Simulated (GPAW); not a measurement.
# Bi in GPAW: relaxation of the atoms with PBEsol

Aim: the relaxation of the atoms of Bi with PBEsol.

Everything below comes from runs of GPAW 26.7.0. Logs are shortened: lines on timing, memory, paths and dates and some standing lists are left out, and cuts for length are marked. The log counts tension as positive stress, the text compression.

**1. The cell of the first run**

The cell holds a slab with vacuum, 3 atoms: a = 4.539 Å, b = 4.539 Å, c = 26.829 Å, α = 90.00°, β = 90.00°, γ = 120.00°.

**2. Relaxation of the atoms, PBEsol (the (0 0 1) slab of Bi, cut from the database cell, not relaxed)**

File run.py:

```python
import numpy as np
from ase.constraints import FixAtoms
from ase.io import read, write
from ase.optimize import BFGS
from ase.units import Bohr
from gpaw import GPAW, PW, setup_paths
from gpaw.elf import elf_from_dft_calculation

setup_paths.insert(0, '.')

atoms = read('Bi.xyz')
atoms.pbc = (True, True, False)
atoms.set_constraint(FixAtoms([0]))

calc = GPAW(mode=PW(450),
            xc='PBEsol',
            kpts={'size': (7, 7, 1), 'gamma': True},
            occupations={'name': 'fermi-dirac', 'width': 0.05},
            nbands=36,
            convergence={'density': 1e-05, 'energy': 1e-05},
            maxiter=150,
            poissonsolver={'dipolelayer': 'xy'},
            symmetry={'extra_ids': [1, 0, 0]},
            txt='gpaw.txt')
atoms.calc = calc
opt = BFGS(atoms, trajectory='relax.traj', logfile='-')
done = opt.run(fmax=0.05, steps=100)
calc.write('gs.gpw')
write('result.traj', atoms)
print('Converged:', done)
print('Cell:', atoms.cell.cellpar().round(4))
print('Volume:', round(atoms.get_volume(), 4))
print(atoms.get_scaled_positions().round(5))

# fields on the real-space grid
write('density.cube', atoms, data=calc.get_pseudo_density() * Bohr**3)
write('potential.cube', atoms, data=calc.get_electrostatic_potential())
write('elf.cube', atoms, data=elf_from_dft_calculation(calc).data)

v = calc.get_electrostatic_potential().mean(axis=(0, 1))
z = np.arange(len(v)) * atoms.cell[2, 2] / len(v)
ef = calc.get_fermi_level()
np.savetxt('planar.dat', np.c_[z, v], fmt='%.4f')
below, above = np.interp([1.5, atoms.cell[2, 2] - 1.5], z, v) - ef
print(f'Work functions: bottom {below:.4f} eV, top {above:.4f} eV')
print('Dipole moment:', *calc.get_dipole_moment().round(5), 'e A')
```

File Bi.xyz:

```xyz
3
Lattice="4.5390002997 0.0000000000 0.0000000000 -2.2695001498 3.9308895674 0.0000000000 0.0000000000 0.0000000000 26.8290000000" Properties=species:S:1:pos:R:3 pbc="T T T"
Bi     0.0000000001      2.6205930446      7.5000000000
Bi     2.2695001499      1.3102965227     13.4145000000
Bi     0.0000000001      2.6205930446     19.3290000000
```

Potentials or basis: PAW data sets generated in the run's folder for this functional, pw.

The run is started by

```console
$ gpaw-setup -f PBEsol Bi
$ OMP_NUM_THREADS=1 python run.py
```

gpaw.txt:

```text
__  _  _
 | _ |_)|_||  |
 |__||  | ||/\| - 26.7.0

Input parameters:
  mode=PW(ecut=450.00000000000006),
  convergence={'density': 1e-05, 'energy': 1e-05},
  kpts=MonkhorstPack(size=(7, 7, 1), gamma=True),
  maxiter=150,
  nbands=36,
  occupations=Occupations(name='fermi-dirac', width=0.05),
  poissonsolver=PoissonSolver(dipolelayer='xy'),
  symmetry=Symmetry(extra_ids=array([1, 0, 0])),
  xc=XC(name='PBEsol')

Diagonalizing LCAO Hamiltonian
Converting LCAO to pw mode

        Bi

            Bi

        Bi

Atoms  # Å, Bohr magnetons
|   | symbol |        x |        y |         z |    initial magnetic moments |
|---|--------|----------|----------|-----------|-----------------------------|
| 0 |     Bi | 0.000000 | 2.620593 |  7.500000 | ( 0.0000,  0.0000,  0.0000) |
| 1 |     Bi | 2.269500 | 1.310297 | 13.414500 | ( 0.0000,  0.0000,  0.0000) |
| 2 |     Bi | 0.000000 | 2.620593 | 19.329000 | ( 0.0000,  0.0000,  0.0000) |

Unit cell  # Å
| periodic |         x |        y |         z |   lengths |     angles |
|----------|-----------|----------|-----------|-----------|------------|
|      yes |  4.539000 | 0.000000 |  0.000000 |  4.539000 |  90.000000 |
|      yes | -2.269500 | 3.930890 |  0.000000 |  4.539000 |  90.000000 |
|       no |  0.000000 | 0.000000 | 26.829000 | 26.829000 | 120.000000 |

Number of symmetries: 6
Symmetry operations  # r_c * U_cc + t_c -> r_c
|   | kind |            matrix            |
|---|------|------------------------------|
| 0 |  σ   |  1, 1, 0,  0,-1, 0,  0, 0, 1 |
| 1 |  E   |  1, 0, 0,  0, 1, 0,  0, 0, 1 |
| 2 |  C3  |  0, 1, 0, -1,-1, 0,  0, 0, 1 |
| 3 |  σ   |  0,-1, 0, -1, 0, 0,  0, 0, 1 |
| 4 |  σ   | -1, 0, 0,  1, 1, 0,  0, 0, 1 |
| 5 |  C3  | -1,-1, 0,  1, 0, 0,  0, 0, 1 |

BZ-sampling:
  Number of BZ points: 49
  Number of IBZ points: 8

  Monkhorst-Pack size: [7, 7, 1]
  Monkhorst-Pack shift: [0, 0, 0]

K-points  # in reciprocal-cell coordinates
|   |                                coordinates |     weight |
|---|--------------------------------------------|------------|
| 0 | (  0.00000000,   0.00000000,   0.00000000) | 0.02040816 |
| 1 | (  0.14285714,   0.00000000,   0.00000000) | 0.12244898 |
| 2 | (  0.28571429,  -0.14285714,   0.00000000) | 0.12244898 |
| 3 | (  0.28571429,   0.00000000,   0.00000000) | 0.12244898 |
| 4 | (  0.42857143,  -0.14285714,   0.00000000) | 0.24489796 |
| 5 | (  0.42857143,   0.00000000,   0.00000000) | 0.12244898 |
| 6 | (  0.42857143,   0.28571429,   0.00000000) | 0.12244898 |
| 7 | (  0.42857143,   0.42857143,   0.00000000) | 0.12244898 |

Plane wave coefficients: 10428
Cutoff: 450.00000000000006 eV

Spin-components: 1 (collinear spins)
Bands:           36
Projectors:      18
Spin-degeneracy: 2
Datatype:        complex128

Density:
  Valence electrons: 45.0
  Components: 1
  Grid points: [ 24  24 135]
  Charge: 0.0  # |e|

Potential:
  Grid points: [ 24  24 135]

species:
  Bi:
    name:    Bismuth
    Z:       83.0
    valence: 15
    core:    68
    charge:  0.0  # [|e|]
    compensation charges:
      type: gauss
      rc: 0.38  # [Å]
      lmax: 2
    cutoffs:
      filter: 2.23  # [Å]
      core: 2.33  # [Å]
    projectors
    | kind |    occ | energy [eV] | rcut [Å] |
    |------|--------|-------------|----------|
    |   6s |  2.000 |     -14.443 |    1.286 |
    |   6p |  3.000 |      -4.606 |    1.275 |
    |   5d | 10.000 |     -27.097 |    1.349 |
    |    s |        |      12.769 |    1.286 |
    |    p |        |      22.605 |    1.275 |
    |    d |        |       0.114 |    1.349 |

    Using partial waves for Bi as LCAO basis

Reference energy: -1754081.688683  # eV

eigensolver:
  PPCG
  Converge bands: occupied
  niter=2

density mixing:
  MSR1-Mixer
  Pratt-step length: 0.05
  Maximum mixing coefficient: 0.75
  Old densities: 10
  SVD Regularization: 0.005
  Good broyden scale: 1.0
  Trust region scale: 1.0
  Backstep threshold: 4.0
  History deletion threshold: 6.0
  Fourier metric: weight=20.0, sigma=0.015

occupation numbers:
  Fermi-Dirac:
    width: 0.0500  # eV

<gpaw.new.pw.poisson.DipoleLayerPWPoissonSolver object>
xc functional:
  name: PBEsol with 2 nearest neighbor stencil

convergence criteria:
- Maximum integral of absolute [dens]ity change: 1e-05 electrons / valence electron
- Maximum [total energy] change in last 3 cyles: 1e-05 eV / valence electron
- Maximum integral of absolute [eigenst]ate change: 4e-08 eV^2 / valence electron
maximum number of iterations: 150

SCF iterations
|iter     | |      energy | eigst |  dens |
|---------|-|-------------|-------|-------|
|iter:   1| |   -7.415853 | -0.44 |       |
|iter:   2| |   -7.434759 | -2.21 | -1.54 |
|iter:   3| |  -17.477544 | -2.11 | -1.56 |
|iter:   4| |   -8.064284 | -2.44 | -0.85 |
|iter:   5| |  -35.591595 | -1.46 | -1.14 |
|iter:   6| |   -8.088130 | -1.92 | -0.59 |
|iter:   7| |   -7.909235 | -3.22 | -1.16 |
|iter:   8| |   -7.601499 | -3.81 | -1.21 |
|iter:   9| |   -7.493274 | -3.71 | -1.44 |
|iter:  10| |   -7.431567 | -3.47 | -1.66 |
|iter:  11| |   -7.438233 | -4.25 | -2.29 |
|iter:  12| |   -7.431166 | -4.70 | -2.00 |
|iter:  13| |   -7.430243 | -4.64 | -2.43 |
|iter:  14| |   -7.430265 | -5.47 | -3.08 |
|iter:  15| |   -7.430216c| -5.46 | -3.12 |
|iter:  16| |   -7.430223c| -6.40 | -3.60 |
|iter:  17| |   -7.430207c| -7.33 | -3.85 |
|iter:  18| |   -7.430201c| -7.84c| -4.06 |
|iter:  19| |   -7.430209c| -7.72c| -3.75 |
|iter:  20| |   -7.430205c| -8.27c| -3.98 |
|iter:  21| |   -7.430207c| -8.69c| -4.40 |
|iter:  22| |   -7.430206c| -9.25c| -4.97 |
|iter:  23| |   -7.430206c| -9.64c| -4.99 |
|iter:  24| |   -7.430206c|-10.04c| -5.74c|

Converged in 24 steps
Energy contributions relative to reference atoms: (reference = -1754081.688683)

Energy contributions:
  Kinetic:          11.148688
  Coulomb:         -13.452901
  Zero:             -4.371090
  External:          0.000000
  Xc:               -0.716063
  Entropy:          -0.077680
  Spinorbit:         0.000000
  ----------------------------
  Free energy:      -7.469046
  Extrapolated:     -7.430206

dipole moment: (-2.481470, 1.432681, 0.000019)  # |e|*Ang

Fermi level: -2.451
Eigenvalues  # (at kpt = [0.000, 0.000, 0.000])
| band index |      eig [eV] | occ [0-2] |
|------------|---------------|-----------|
|          0 |       -25.461 |     2.000 |
|        ... |               |           |
|         13 |       -25.430 |     2.000 |
|         14 |       -25.430 |     2.000 |
|         15 |       -12.670 |     2.000 |
|         16 |       -12.666 |     2.000 |
|         17 |       -12.663 |     2.000 |
|         18 |        -3.231 |     2.000 |
|         19 |        -3.067 |     2.000 |
|         20 |        -2.882 |     2.000 |
|         21 |        -1.069 |     0.000 |
|         22 |        -1.069 |     0.000 |
|         23 |        -1.065 |     0.000 |
|         24 |        -1.065 |     0.000 |
|         25 |        -1.061 |     0.000 |
|         26 |        -1.061 |     0.000 |
|         27 |         0.764 |     0.000 |
|         28 |         1.209 |     0.000 |
|        ... |               |           |
|         35 |         4.720 |     0.000 |

No gap
No difference between direct/indirect transitions
vacuum-level: 2.411  # V
Workfunctions: 4.862, 4.862 eV (top, bottom)

Forces  # eV/Ang
|       x |        y |        z |
|---------|----------|----------|
| 0.00000 | -0.00000 |  0.03867 |  # Bi   0
| 0.00000 |  0.00000 | -0.00000 |  # Bi   1
| 0.00000 | -0.00000 | -0.03870 |  # Bi   2

# Writing to gs.gpw (mode='')
```

Run time: 1.8 min. Hardware: 1 thread of Arm Neoverse V2, shared host; peak memory 0.32 GiB.

Results:

```yaml
Free_energy: -7.4690 eV
Band_gap_on_the_k_mesh: none (metal or under the smearing width)
Dipole_across_the_slab: 0.00 e·Å
Work_function_of_the_upper_face: 4.86 eV
Work_function_of_the_lower_face: 4.86 eV
```

Final structure:
```yaml
crystal:
  lattice:
    - [4.53900, 0.00000, 0.00000]
    - [-2.26950, 3.93089, 0.00000]
    - [0.00000, 0.00000, 26.82900]
  atoms:
    - { symbol: Bi, position: [0.33333, 0.66667, 0.27955] }
    - { symbol: Bi, position: [0.66667, 0.33333, 0.50000] }
    - { symbol: Bi, position: [0.33333, 0.66667, 0.72045] }
```

Caveat: the relaxation stopped at its first step, so nothing moved; the real-space grid changes only in steps as the cell moves; spin-orbit coupling is left out, which moves the levels of the heavy elements.
